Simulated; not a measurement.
**Nd in [Xe] 4f4 6s2: an all-electron calculation**

Aim: the levels, the sizes of the orbitals and the parts of the energy of neutral neodymium.

Program: a radial shooting solver on a logarithmic mesh, Libxc functionals. Level of theory: Dirac Kohn-Sham, SOGGA, spin-unpolarised, spherical densities, finite nucleus; open shells fill j = l - 1/2 first. These are calculated values, not measurements, unless marked.

## 1. The system

- element: neodymium (Z = 60)
- charge: 0
- electrons: 60
- configuration: [Xe] 4f4 6s2
- nuclear rms radius: 4.9123 fm

## 2. The calculation

Input:

```text
Z 60
configuration [Xe] 4f4 6s2
relativity Dirac
functional sogga,pbe
spin unpolarised
j_filling energy
nucleus finite rms 4.9123 fm
c 137.035999084
```

Q: Predict the outcome of this run.

As calculated:

```
                        quantity                   value
                    total energy      -9625.4106 hartree
exchange-correlation share of it                  2.28 %
                            −T/E                  1.0783
          highest occupied level        4f5/2, -1.797 eV
    most extended occupied level  6s1/2, <r> = 4.44 bohr
 radius at density 0.001 e/bohr³               5.37 bohr
    maxima of the radial density                       4
         ionisation energy, NIST         5.525 (exp.) eV
```

6 principal shells are occupied and 4 maxima appear in the radial density; where shells overlap, one shows as a shoulder or not at all. −T/E is 1.078: with relativity the kinetic term as defined here no longer equals −E. The top level binds by 1.797 eV, 33 % of the NIST ionisation energy of 5.525 eV; the potential of a semilocal functional falls off too fast, so its top eigenvalue is too shallow. Spin polarisation and multiplet splitting are left out.

**Sources of the measured values.**

From NIST: ionisation energy of Nd 5.525 ± 0.0006 eV.

The run behind this took 0.2 s of wall time on one thread (processor not recorded).
